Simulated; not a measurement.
**CH₅AlBGa: a spread of methods, bases and states**

How do the results and run time of CH₅AlBGa respond when the settings are drawn wide?

Method: the settings change from run to run; program: unnamed code, Gaussian basis.

## Step 1: The molecule

An earlier PBE0-D4/def2-TZVP relaxation fixed the geometry.

9 atoms, charge 0, spin multiplicity 1.

Atoms are counted from 1 here; the program's logs count them from 0.

Bond lengths: B1–Ga2 2.503 Å, B1–C3 1.498 Å, B1–Al4 2.223 Å, B1–H5 1.227 Å, B1–H6 1.227 Å, C3–Al4 2.091 Å, C3–H7 1.089 Å, C3–H8 1.089 Å, Al4–H9 1.589 Å. Angles: Ga2–B1–C3 137.8°, Ga2–B1–Al4 72.8°, Ga2–B1–H5 66.0°, Ga2–B1–H6 66.0°, C3–B1–Al4 65.0°, C3–B1–H5 123.3°, C3–B1–H6 123.3°, Al4–B1–H5 103.4°, Al4–B1–H6 103.4°, H5–B1–H6 113.3°, B1–C3–Al4 74.5°, B1–C3–H7 121.2°, B1–C3–H8 121.2°, Al4–C3–H7 109.0°, Al4–C3–H8 109.0°, H7–C3–H8 112.9°, B1–Al4–C3 40.5°, B1–Al4–H9 151.9° and more.

## Step 2: RPBE/6-31G

Options: D3(BJ) with three-body dispersion, high accuracy.

Input file in.yaml:

```yaml
crystal:
  periodic: [false, false, false]
  atoms:
    - {symbol: B, position_ang: [0.156959, 0.648363, -0.646759]}
    - {symbol: Ga, position_ang: [-2.245880, 0.484456, -1.329007]}
    - {symbol: C, position_ang: [1.070874, 0.013528, 0.356209]}
    - {symbol: Al, position_ang: [-0.793231, -0.885658, 0.651424]}
    - {symbol: H, position_ang: [-0.011819, 0.207795, -1.778914]}
    - {symbol: H, position_ang: [-0.497250, 1.660160, -0.417339]}
    - {symbol: H, position_ang: [1.359715, 0.536668, 1.266976]}
    - {symbol: H, position_ang: [1.789337, -0.750112, 0.060783]}
    - {symbol: H, position_ang: [-0.740204, -1.961599, 1.819627]}
basis:
  gaussian: {orbitals: 6-31G}
hamiltonian: {xc: {name: RPBE}, dispersion: d3bjatm}
accuracy: high
output: {forces: true}
```

The run is started by

```
$ dft run in.yaml --threads 2 --pin off --events-out ev --progress --plain --max-ram 4352MiB
```

The log of the run, shortened:

```text
Functional definition: RPBE
  name "RPBE"
  cite "Hammer, Hansen & Nørskov, Phys. Rev. B 59, 7413 (1999) doi:10.1103/PhysRevB.59.7413"
  cite "Perdew, Burke & Ernzerhof, Phys. Rev. Lett. 77, 3865 (1996) doi:10.1103/PhysRevLett.77.3865"
[...]
1589 factors; integrals over basis functions are off by at most 4.4e-9 eV
[...]
mean field -60755.58979953 eV, -2232.7267435147 hartree, gradient 5.9e-8 eV, S^2 0.000000; 0 other end points of the search recorded, 0 dependent functions left out
[...]
reference -60755.58980370 eV, -2232.7267436680 hartree; 30, 30 occupied and 40, 40 virtual orbitals, 1589 factors
Total energy: -60757.16370399 eV, -2232.7845834369 hartree
Atom 0 at     0.156959     0.648363    -0.646759 Å, force     0.109529     0.281504    -0.261290 eV/Å
Atom 1 at    -2.245880     0.484456    -1.329007 Å, force    -0.697214     0.059639    -0.312189 eV/Å
Atom 2 at     1.070874     0.013528     0.356209 Å, force     0.357655    -0.048102     0.178776 eV/Å
Atom 3 at    -0.793231    -0.885658     0.651424 Å, force    -0.434446    -0.166160     0.022347 eV/Å
Atom 4 at    -0.011819     0.207795    -1.778914 Å, force     0.146819    -0.051731    -0.156346 eV/Å
Atom 5 at    -0.497250     1.660160    -0.417339 Å, force     0.063698     0.196930     0.076485 eV/Å
Atom 6 at     1.359715     0.536668     1.266976 Å, force     0.134526     0.207926     0.256374 eV/Å
Atom 7 at     1.789337    -0.750112     0.060783 Å, force     0.269989    -0.197446    -0.123374 eV/Å
Atom 8 at    -0.740204    -1.961599     1.819627 Å, force     0.049444    -0.282560     0.319217 eV/Å
Dipole moment:    -0.072401    -0.119394     0.101360 e Å
```

Wall time 8.5 s (2 threads of Arm Neoverse N1, shared host).

Largest force 0.766 eV/Å, dipole 0.83 D.

## Step 3: wB97/def2-mTZVP

Edit in.yaml of step 2 so:

```diff
@@ -13,5 +13,4 @@
 basis:
-  gaussian: {orbitals: 6-31G}
-hamiltonian: {xc: {name: RPBE}, dispersion: d3bjatm}
-accuracy: high
+  gaussian: {orbitals: def2-mTZVP}
+hamiltonian: {xc: {name: wB97}}
 output: {forces: true}
```

The command is unchanged.

The log of the run, shortened:

```text
Functional definition: wB97
  name "wB97"
  cite "Chai & Head-Gordon, J. Chem. Phys. 128, 084106 (2008) doi:10.1063/1.2834918"
  cite "Becke, J. Chem. Phys. 107, 8554 (1997) doi:10.1063/1.475007"
[...]
  # The coefficients of nought are those of the uniform gas.
[...]
      + integral(e_c_pw_opposite_spin*poly(b97_u_opposite, 1, cos1, cos2, cos3, cos4))
1184 factors; their error is unknown
407 factors; integrals over basis functions are off by at most 9.9e-6 eV
[...]
mean field -60772.18327289 eV, -2233.3365424134 hartree, gradient 3.9e-5 eV, S^2 0.000000; 0 other end points of the search recorded, 0 dependent functions left out
[...]
reference -60772.18326110 eV, -2233.3365419802 hartree; 30, 30 occupied and 81, 81 virtual orbitals, 1184 factors
Total energy: -60772.18326110 eV, -2233.3365419802 hartree
Atom 0 at     0.156959     0.648363    -0.646759 Å, force     0.080568     0.190537    -0.174589 eV/Å
Atom 1 at    -2.245880     0.484456    -1.329007 Å, force     0.006300    -0.142747     0.154635 eV/Å
Atom 2 at     1.070874     0.013528     0.356209 Å, force    -0.179015    -0.138526     0.083861 eV/Å
Atom 3 at    -0.793231    -0.885658     0.651424 Å, force    -0.017739    -0.039380     0.035979 eV/Å
Atom 4 at    -0.011819     0.207795    -1.778914 Å, force     0.044291     0.027119     0.023769 eV/Å
Atom 5 at    -0.497250     1.660160    -0.417339 Å, force     0.056127    -0.007462    -0.008947 eV/Å
Atom 6 at     1.359715     0.536668     1.266976 Å, force     0.031595     0.034278    -0.009397 eV/Å
Atom 7 at     1.789337    -0.750112     0.060783 Å, force     0.036781     0.019321    -0.023263 eV/Å
Atom 8 at    -0.740204    -1.961599     1.819627 Å, force    -0.058908     0.056860    -0.082049 eV/Å
Dipole moment:    -0.146464    -0.138824     0.095661 e Å
```

It took 12 s on 2 threads of Arm Neoverse N1, shared host.

Largest force 0.271 eV/Å, dipole 1.07 D.

## Step 4: CCSD/cc-pVTZ-DK

This run has density fitting with cc-pVTZ-jkfit, correlated electrons set to all, the search for lower states set to off.

Edit in.yaml of step 3 so:

```diff
@@ -13,4 +13,5 @@
 basis:
-  gaussian: {orbitals: def2-mTZVP}
-hamiltonian: {xc: {name: wB97}}
-output: {forces: true}
+  gaussian: {orbitals: cc-pVTZ-DK, fitting: {mean_field: cc-pVTZ-jkfit}}
+hamiltonian: {xc: {name: HF}}
+correlation: {method: ccsd, electrons: all}
+scf: {lower_state_search: off}
```

The command is unchanged.

The log of the run, shortened:

```text
Functional definition: HF
  name "HF"
  cite "Fock, Z. Phys. 61, 126 (1930) doi:10.1007/BF01340294"
  parent pbe
[...]
636 factors; integrals over basis functions are off by at most 7.3e-1 eV
[...]
mean field -61226.26533276 eV, -2250.0237503256 hartree, gradient 2.8e-6 eV, S^2 0.000000; 0 other end points of the search recorded, 0 dependent functions left out
reference -61226.26533276 eV, -2250.0237503256 hartree; 30, 30 occupied and 177, 177 virtual orbitals, 636 factors
second order -17.81409859 eV of doubles, -0.00000000 eV of singles
cycle   1  -18.15164992 eV  change   -3.4e-1 eV  update   1.2e-1
[...]
cycle   9  -18.87026771 eV  change   -4.0e-5 eV  update   6.8e-5
Total energy: -61245.13560047 eV, -2250.7172198732 hartree
Relativity: scalar
Checks for a lower state left out: stability, starts, cluster_reference, orbital_swaps, neighbouring_geometries, increment
```

Wall time 6.6 min (2 threads of Arm Neoverse N1, shared host); peak memory 2.5 GiB.

T1 0.011.

## Step 5: CAM-B3LYP/def2-SVP

This run has atoms shaken by 0.03 Å, D3(BJ) with three-body dispersion.

Input file in.yaml:

```yaml
crystal:
  periodic: [false, false, false]
  atoms:
    - {symbol: B, position_ang: [0.177390, 0.621284, -0.711715]}
    - {symbol: Ga, position_ang: [-2.273905, 0.482732, -1.352890]}
    - {symbol: C, position_ang: [1.103062, 0.066574, 0.383405]}
    - {symbol: Al, position_ang: [-0.819196, -0.955323, 0.668329]}
    - {symbol: H, position_ang: [-0.011378, 0.212437, -1.778385]}
    - {symbol: H, position_ang: [-0.507072, 1.643040, -0.478899]}
    - {symbol: H, position_ang: [1.325074, 0.527659, 1.310468]}
    - {symbol: H, position_ang: [1.771388, -0.753390, 0.078764]}
    - {symbol: H, position_ang: [-0.746958, -1.946347, 1.876323]}
basis:
  gaussian: {orbitals: def2-SVP}
hamiltonian: {xc: {name: CAM-B3LYP}, dispersion: d3bjatm}
```

Launched as before.

The log of the run, shortened:

```text
Functional definition: CAM-B3LYP
  name "CAM-B3LYP"
  cite "Yanai, Tew & Handy, Chem. Phys. Lett. 393, 51 (2004) doi:10.1016/j.cplett.2004.06.011"
  cite "Iikura, Tsuneda, Yanai & Hirao, J. Chem. Phys. 115, 3540 (2001) doi:10.1063/1.1383587"
  cite "Becke, Phys. Rev. A 38, 3098 (1988) doi:10.1103/PhysRevA.38.3098"
  cite "Lee, Yang & Parr, Phys. Rev. B 37, 785 (1988) doi:10.1103/PhysRevB.37.785"
  cite "Vosko, Wilk & Nusair, Can. J. Phys. 58, 1200 (1980) doi:10.1139/p80-159"
[...]
  # Exact exchange under (alpha + beta erf(omega r))/r, Becke's under what is left of 1/r.
[...]
1025 factors; integrals over basis functions are off by at most 1.2e-3 eV
324 factors; integrals over basis functions are off by at most 1.1e-5 eV
[...]
mean field -60760.09607443 eV, -2232.8923460629 hartree, gradient 4.0e-5 eV, S^2 0.000000; 0 other end points of the search recorded, 0 dependent functions left out
reference -60760.09619945 eV, -2232.8923506575 hartree; 30, 30 occupied and 73, 73 virtual orbitals, 1025 factors
Total energy: -60760.29407673 eV, -2232.8996225133 hartree
```

It took 4.3 s on 2 threads of Arm Neoverse N1, shared host.

## Step 6: r2SCAN/aug-cc-pVTZ

Set apart from the defaults: multiplicity 3.

Input file in.yaml:

```yaml
crystal:
  periodic: [false, false, false]
  atoms:
    - {symbol: B, position_ang: [0.156959, 0.648363, -0.646759]}
    - {symbol: Ga, position_ang: [-2.245880, 0.484456, -1.329007]}
    - {symbol: C, position_ang: [1.070874, 0.013528, 0.356209]}
    - {symbol: Al, position_ang: [-0.793231, -0.885658, 0.651424]}
    - {symbol: H, position_ang: [-0.011819, 0.207795, -1.778914]}
    - {symbol: H, position_ang: [-0.497250, 1.660160, -0.417339]}
    - {symbol: H, position_ang: [1.359715, 0.536668, 1.266976]}
    - {symbol: H, position_ang: [1.789337, -0.750112, 0.060783]}
    - {symbol: H, position_ang: [-0.740204, -1.961599, 1.819627]}
basis:
  gaussian: {orbitals: aug-cc-pVTZ}
magnetization: {spin_polarized: true, initial_magnetization: 2}
hamiltonian: {xc: {name: r2SCAN}}
output: {forces: true}
```

Same command.

The log of the run, shortened:

```text
Functional definition: r2SCAN
  name "r2SCAN"
  cite "Furness, Kaplan, Ning, Perdew & Sun, J. Phys. Chem. Lett. 11, 8208 (2020) doi:10.1021/acs.jpclett.0c02405"
  cite "Furness, Kaplan, Ning, Perdew & Sun, J. Phys. Chem. Lett. 11, 9248 (2020) doi:10.1021/acs.jpclett.0c03077"
  parent r2scan
[...]
1541 factors; their error is unknown
[...]
mean field -60767.08929181 eV, -2233.1493420614 hartree, gradient 3.2e-5 eV, S^2 2.020161; 1 other end points of the search recorded, 0 dependent functions left out
[...]
reference -60767.08933157 eV, -2233.1493435227 hartree; 31, 29 occupied and 285, 287 virtual orbitals, 1541 factors
Total energy: -60767.08933157 eV, -2233.1493435227 hartree
Atom 0 at     0.156959     0.648363    -0.646759 Å, force     0.552307     0.841583    -0.698344 eV/Å
Atom 1 at    -2.245880     0.484456    -1.329007 Å, force     0.007208    -0.605531     0.648317 eV/Å
Atom 2 at     1.070874     0.013528     0.356209 Å, force    -0.033984     0.649805    -0.706835 eV/Å
Atom 3 at    -0.793231    -0.885658     0.651424 Å, force    -0.534060    -0.559427     0.404752 eV/Å
Atom 4 at    -0.011819     0.207795    -1.778914 Å, force     0.363946     0.046612     0.298177 eV/Å
Atom 5 at    -0.497250     1.660160    -0.417339 Å, force     0.434281    -0.158179     0.104997 eV/Å
Atom 6 at     1.359715     0.536668     1.266976 Å, force    -0.251053    -0.101552     0.073449 eV/Å
Atom 7 at     1.789337    -0.750112     0.060783 Å, force    -0.233522    -0.152544     0.025459 eV/Å
Atom 8 at    -0.740204    -1.961599     1.819627 Å, force    -0.305123     0.039233    -0.149972 eV/Å
Dipole moment:     0.028725     0.122589    -0.120334 e Å
```

Wall time 86 s (2 threads of Arm Neoverse N1, shared host); peak memory 0.78 GiB.

Largest force 1.225 eV/Å, dipole 0.84 D, ⟨S²⟩ 2.020.

## Step 7: wB97/def2-SVPD

Set apart from the defaults: atoms shaken by 0.15 Å.

Input file in.yaml:

```yaml
crystal:
  periodic: [false, false, false]
  atoms:
    - {symbol: B, position_ang: [0.117131, 0.689145, -0.687472]}
    - {symbol: Ga, position_ang: [-2.061461, 0.501620, -1.254241]}
    - {symbol: C, position_ang: [0.969477, 0.172424, 0.469381]}
    - {symbol: Al, position_ang: [-0.825567, -0.905381, 0.609924]}
    - {symbol: H, position_ang: [-0.173397, 0.231890, -1.796422]}
    - {symbol: H, position_ang: [-0.495948, 1.621808, -0.437223]}
    - {symbol: H, position_ang: [1.518829, 0.403218, 1.206144]}
    - {symbol: H, position_ang: [1.969461, -0.798133, 0.046591]}
    - {symbol: H, position_ang: [-0.801177, -2.118767, 1.794674]}
basis:
  gaussian: {orbitals: def2-SVPD}
hamiltonian: {xc: {name: wB97}}
```

Launched as before.

The log of the run, shortened:

```text
Functional definition: wB97
  name "wB97"
  cite "Chai & Head-Gordon, J. Chem. Phys. 128, 084106 (2008) doi:10.1063/1.2834918"
  cite "Becke, J. Chem. Phys. 107, 8554 (1997) doi:10.1063/1.475007"
[...]
  # The coefficients of nought are those of the uniform gas.
[...]
      + integral(e_c_pw_opposite_spin*poly(b97_u_opposite, 1, cos1, cos2, cos3, cos4))
1292 factors; their error is unknown
605 factors; integrals over basis functions are off by at most 2.8e-5 eV
[...]
mean field -60759.36443347 eV, -2232.8654587536 hartree, gradient 4.6e-5 eV, S^2 0.000000; 0 other end points of the search recorded, 0 dependent functions left out
reference -60759.36441949 eV, -2232.8654582400 hartree; 30, 30 occupied and 112, 112 virtual orbitals, 1292 factors
Total energy: -60759.36441949 eV, -2232.8654582400 hartree
```

Wall time 14 s (2 threads of Arm Neoverse N1, shared host); peak memory 0.34 GiB.

## Step 8: B3LYP/x2c-TZVPPall

This run has atoms shaken by 0.15 Å, a grid of angular degree 23.

Input file in.yaml:

```yaml
crystal:
  periodic: [false, false, false]
  atoms:
    - {symbol: B, position_ang: [0.166217, 1.045669, -0.602305]}
    - {symbol: Ga, position_ang: [-2.040557, 0.167684, -1.342250]}
    - {symbol: C, position_ang: [1.036398, 0.073643, 0.334802]}
    - {symbol: Al, position_ang: [-0.904331, -1.082066, 0.723620]}
    - {symbol: H, position_ang: [-0.234205, 0.358189, -1.960068]}
    - {symbol: H, position_ang: [-0.501262, 1.619454, -0.439229]}
    - {symbol: H, position_ang: [1.341318, 0.527082, 1.225383]}
    - {symbol: H, position_ang: [1.952447, -0.875551, 0.071403]}
    - {symbol: H, position_ang: [-0.753079, -1.920313, 1.946778]}
basis:
  gaussian: {orbitals: x2c-TZVPPall, final_grid: {core_spheres: 8, valence_spheres: 7, degree: 23}}
hamiltonian: {xc: {name: B3LYP}}
```

Launched as before.

The log of the run, shortened:

```text
Functional definition: B3LYP
  name "B3LYP"
  cite "Stephens, Devlin, Chabalowski & Frisch, J. Phys. Chem. 98, 11623 (1994) doi:10.1021/j100096a001"
  cite "Becke, Phys. Rev. A 38, 3098 (1988) doi:10.1103/PhysRevA.38.3098"
  cite "Lee, Yang & Parr, Phys. Rev. B 37, 785 (1988) doi:10.1103/PhysRevB.37.785"
  cite "Vosko, Wilk & Nusair, Can. J. Phys. 58, 1200 (1980) doi:10.1139/p80-159"
[...]
1331 factors; their error is unknown
[...]
mean field -61297.76799352 eV, -2252.6514246425 hartree, gradient 6.3e-5 eV, S^2 0.000000; 0 other end points of the search recorded, 0 dependent functions left out
reference -61297.76827508 eV, -2252.6514349895 hartree; 30, 30 occupied and 192, 192 virtual orbitals, 1331 factors
Total energy: -61297.76827508 eV, -2252.6514349895 hartree
Relativity: scalar
```

Wall time 6.5 s (2 threads of Arm Neoverse N1, shared host); peak memory 0.42 GiB.

## Step 9: RPA/x2c-TZVPPall

Options: high accuracy.

Input file in.yaml:

```yaml
crystal:
  periodic: [false, false, false]
  atoms:
    - {symbol: B, position_ang: [0.156959, 0.648363, -0.646759]}
    - {symbol: Ga, position_ang: [-2.245880, 0.484456, -1.329007]}
    - {symbol: C, position_ang: [1.070874, 0.013528, 0.356209]}
    - {symbol: Al, position_ang: [-0.793231, -0.885658, 0.651424]}
    - {symbol: H, position_ang: [-0.011819, 0.207795, -1.778914]}
    - {symbol: H, position_ang: [-0.497250, 1.660160, -0.417339]}
    - {symbol: H, position_ang: [1.359715, 0.536668, 1.266976]}
    - {symbol: H, position_ang: [1.789337, -0.750112, 0.060783]}
    - {symbol: H, position_ang: [-0.740204, -1.961599, 1.819627]}
basis:
  gaussian: {orbitals: x2c-TZVPPall}
hamiltonian: {xc: {name: HF}}
correlation: {method: rpa}
accuracy: high
```

The command is unchanged.

The log of the run:

```text
Functional definition: HF
  name "HF"
  cite "Fock, Z. Phys. 61, 126 (1930) doi:10.1007/BF01340294"
  parent pbe
  exchange = exact_x
  correlation = 0
3772 factors; integrals over basis functions are off by at most 4.6e-9 eV
mean field evaluation 1: about -61220.3271 eV, gradient 4.0e1 eV
mean field evaluation 2: about -61220.5039 eV, gradient 4.0e1 eV
mean field evaluation 4: about -61225.9128 eV, gradient 4.1e0 eV
mean field evaluation 8: about -61226.0512 eV, gradient 6.0e-1 eV
mean field evaluation 16: about -61226.0560 eV, gradient 2.1e-6 eV
mean field -61226.05604085 eV, -2250.0160589900 hartree, gradient 4.7e-8 eV, S^2 0.000000; 1 other end points of the search recorded, 0 dependent functions left out
16 core orbitals not correlated: weight in the atoms' cores, before any rotation towards them, 1.000 or more for the frozen orbitals, at most 0.000 for the correlated occupied ones
reference -61226.05604085 eV, -2250.0160589900 hartree; 14, 14 occupied and 192, 192 virtual orbitals, 3772 factors
Total energy: -61244.98513815 eV, -2250.7116904852 hartree
Relativity: scalar
```

Wall time 64 s (2 threads of Arm Neoverse N1, shared host); peak memory 1.5 GiB.

## Step 10: SVWN5/cc-pVTZ-DK

Options: atoms shaken by 0.15 Å.

Input file in.yaml:

```yaml
crystal:
  periodic: [false, false, false]
  atoms:
    - {symbol: B, position_ang: [0.200723, 0.709549, -0.457686]}
    - {symbol: Ga, position_ang: [-1.943482, 0.570126, -1.337407]}
    - {symbol: C, position_ang: [1.119005, 0.083333, 0.523067]}
    - {symbol: Al, position_ang: [-0.800953, -0.990743, 0.782958]}
    - {symbol: H, position_ang: [-0.085882, 0.199457, -1.828388]}
    - {symbol: H, position_ang: [-0.289734, 1.762273, -0.249074]}
    - {symbol: H, position_ang: [1.289475, 0.633997, 1.430984]}
    - {symbol: H, position_ang: [1.831382, -0.550415, -0.127032]}
    - {symbol: H, position_ang: [-0.858834, -2.011277, 1.821889]}
basis:
  gaussian: {orbitals: cc-pVTZ-DK}
hamiltonian: {xc: {name: SVWN5}}
output: {forces: true}
```

Same command.

The log of the run, shortened:

```text
Functional definition: SVWN5
  name "SVWN5"
  cite "Dirac, Proc. Camb. Phil. Soc. 26, 376 (1930) doi:10.1017/S0305004100016108"
  cite "Slater, Phys. Rev. 81, 385 (1951) doi:10.1103/PhysRev.81.385"
  cite "Vosko, Wilk & Nusair, Can. J. Phys. 58, 1200 (1980) doi:10.1139/p80-159"
[...]
1318 factors; their error is unknown
[...]
mean field -61166.37750566 eV, -2247.8229132734 hartree, gradient 1.3e-5 eV, S^2 0.000000; 0 other end points of the search recorded, 0 dependent functions left out
[...]
reference -61166.37754880 eV, -2247.8229148587 hartree; 30, 30 occupied and 177, 177 virtual orbitals, 1318 factors
Total energy: -61166.37754880 eV, -2247.8229148587 hartree
Relativity: scalar
Atom 0 at     0.200723     0.709549    -0.457686 Å, force    -0.593954    -1.766920    -1.229616 eV/Å
Atom 1 at    -1.943482     0.570126    -1.337407 Å, force    -0.306433     0.027478     0.117101 eV/Å
Atom 2 at     1.119005     0.083333     0.523067 Å, force    -0.311486    -1.683660    -2.105623 eV/Å
Atom 3 at    -0.800953    -0.990743     0.782958 Å, force     0.730991     2.734044    -2.583353 eV/Å
Atom 4 at    -0.085882     0.199457    -1.828388 Å, force     0.670154     0.839790     2.010826 eV/Å
Atom 5 at    -0.289734     1.762273    -0.249074 Å, force    -0.983887     0.815986    -0.229202 eV/Å
Atom 6 at     1.289475     0.633997     1.430984 Å, force     0.976027     0.093342     0.485785 eV/Å
Atom 7 at     1.831382    -0.550415    -0.127032 Å, force    -0.281397     0.515105     1.859311 eV/Å
Atom 8 at    -0.858834    -2.011277     1.821889 Å, force     0.099985    -1.575163     1.674771 eV/Å
Dipole moment:     0.028561    -0.170624     0.169648 e Å
```

It took 5.5 s on 2 threads of Arm Neoverse N1, shared host; peak memory 0.26 GiB.

Largest force 3.832 eV/Å, dipole 1.16 D.

## Step 11: All runs side by side

| level | charge | multiplicity | geometry | functions | energy (eV) | time |
| --- | --- | --- | --- | --- | --- | --- |
| RPBE/6-31G | 0 | 1 | relaxed | 70 | -60757.164 | 8.5 s |
| wB97/def2-mTZVP | 0 | 1 | relaxed | 111 | -60772.183 | 12 s |
| CCSD/cc-pVTZ-DK | 0 | 1 | relaxed | 207 | -61245.136 | 6.6 min |
| CAM-B3LYP/def2-SVP | 0 | 1 | shaken | 103 | -60760.294 | 4.3 s |
| r2SCAN/aug-cc-pVTZ | 0 | 3 | relaxed | 316 | -60767.089 | 86 s |
| wB97/def2-SVPD | 0 | 1 | shaken | 142 | -60759.364 | 14 s |
| B3LYP/x2c-TZVPPall | 0 | 1 | shaken | 222 | -61297.768 | 6.5 s |
| RPA/x2c-TZVPPall | 0 | 1 | relaxed | 222 | -61244.985 | 64 s |
| SVWN5/cc-pVTZ-DK | 0 | 1 | shaken | 207 | -61166.378 | 5.5 s |

## Step 12: Results

```
                                         quantity                      value
                                             runs                          9
                                         quickest  CAM-B3LYP/def2-SVP, 4.3 s
                                          slowest   CCSD/cc-pVTZ-DK, 6.6 min
spread of total energies, same state and geometry                   488.0 eV
                  dipole, same state and geometry             0.83 to 1.07 D
```

What this shows: Run time spans a factor of 92, from CAM-B3LYP/def2-SVP to CCSD/cc-pVTZ-DK. Total energies of the same state differ by 488 eV between levels (basis, cores and relativity included), so only differences within one level mean anything. At the PBE0-D4/def2-TZVP geometry and in the same state, other levels leave forces up to 0.77 eV/Å (RPBE/6-31G), against 3.8 eV/Å where the atoms were moved. The dipole changes by 29 % between the lowest and highest value.
